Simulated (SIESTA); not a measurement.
The system is ZrB.

```
CELL_PARAMETERS angstrom
0.00000 2.32500 2.32500
2.32500 0.00000 2.32500
2.32500 2.32500 0.00000
ATOMIC_POSITIONS crystal
Zr 0.00000 0.00000 0.00000
B 0.50000 0.50000 0.50000
```

Base run:

| Property | Result |
| --- | --- |
| Program | SIESTA 5.4.2 |
| Functional | WC |
| Potentials or basis | PseudoDojo 0.4 standard (PBEsol files) |
| Basis | DZP (energy shift 0.003 Ry; two zetas on semicore shells) |
| Grid cutoff | 800 Ry |
| Energy shift | 0.003 Ry |
| k mesh | 10 × 10 × 10 |
| Occupations | fermi-dirac, width 0.05 eV |
| Spin | no spin polarisation |

Its results: band gap on the k mesh none (metal or under the smearing width); pressure 31.3 GPa.

Question: After a change of settings the same cell gave: band gap on the k mesh none (metal or under the smearing width); pressure 30.4 GPa. Which change was it?
A. functional from WC to PBEsol
B. functional from WC to RPBE; potentials or basis from PseudoDojo 0.4 standard (PBEsol files) to PseudoDojo 0.4 standard (PBE files)
C. functional from WC to LDA; potentials or basis from PseudoDojo 0.4 standard (PBEsol files) to PseudoDojo 0.4 standard (LDA files)
D. functional from WC to BLYP; potentials or basis from PseudoDojo 0.4 standard (PBEsol files) to PseudoDojo 0.4 standard (PBE files)

Answer: A.

Caveats: the pressure on the cell as given is tens of GPa; the basis of atomic orbitals isn't converged, which shifts pressures, moduli and gaps; the potentials were made for another functional, which shifts forces and pressure (some runs).

Cost: 9 timed runs behind this (inputs of 2 atoms) took 68 to 88 s of wall time each (median 72 s), on one thread of Arm Neoverse V1 or Arm Neoverse V2. Among them: BLYP band structure, 68 s; LDA band structure, 70 s; WC band structure, 70 s; PBE band structure, 72 s; RPBE band structure, 73 s; PBEsol band structure, 88 s. Launch command of the longest: `siesta ZrB.fdf > ZrB.out 2>&1`. This isn't a like-for-like benchmark. The hosts were shared with other jobs, which can slow a run.
